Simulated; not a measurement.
# CuTe under changes of volume

One of the cells (20.738 Å³/atom); the others are scaled copies at fixed shape and fractional positions:

```xyz
2
Lattice="-1.9484 2.0150 2.6412 1.9484 -2.0150 2.6412 1.9484 2.0150 -2.6412" Properties=species:S:1:pos:R:3 pbc="T T T"
Te    0.0000    2.0150    0.0000
Cu    1.9484    0.0000    0.0000
```

The cell comes from a database or a generator and needn't be the stable form of this composition.

* Program: an electronic-structure code
* Functional: PBE
* Potentials or basis: built-in PAW
* Cutoff: 420 eV (not typed: the program's choice for these potentials)
* k mesh: 9 × 9 × 9
* Occupations: fermi-dirac, width 0.05 eV
* Spin: no spin polarisation

```csv
volume (Å³/atom),energy over the lowest point (meV/atom),pressure (GPa)
19.494,23.22,5.9
19.908,10.78,3.9
20.323,3.22,2.1
20.738,0.00,0.5
21.153,0.63,-0.9
21.567,?,?
21.982,11.79,-3.2
```

**Question.** What does the run at 21.567 Å³/atom give?

**Answer.** Energy over the lowest point 4.69 meV/atom; pressure -2.1 GPa.

Worked out: A Birch-Murnaghan fit of order 3 (a polynomial in V^(-2/3)) to the other rows has its minimum at 20.87 Å³/atom with B0 = V·E''(V) = 72 GPa and B' = 5.0 at fixed shape and positions, which overstates the stiffness. It gives 4.69 meV/atom at 21.567 Å³/atom, against the run's 4.69, and -dE/dV = -2.2 GPa, against -2.1.

Energies are extrapolated to zero smearing.

Time and hardware: 7 timed runs behind this (PBE single point; inputs of 2 atoms) took 3.4 to 5.5 s of wall time each (median 4.4 s), on 2 threads of Intel Xeon at 2.7 GHz. Launch command: `dft run input.yaml --threads 2 --pin off --max-ram 5120MiB --backend cpu --events-out ev --progress --plain --runs-dir out`. The hosts were shared with other jobs. The program was a development build.
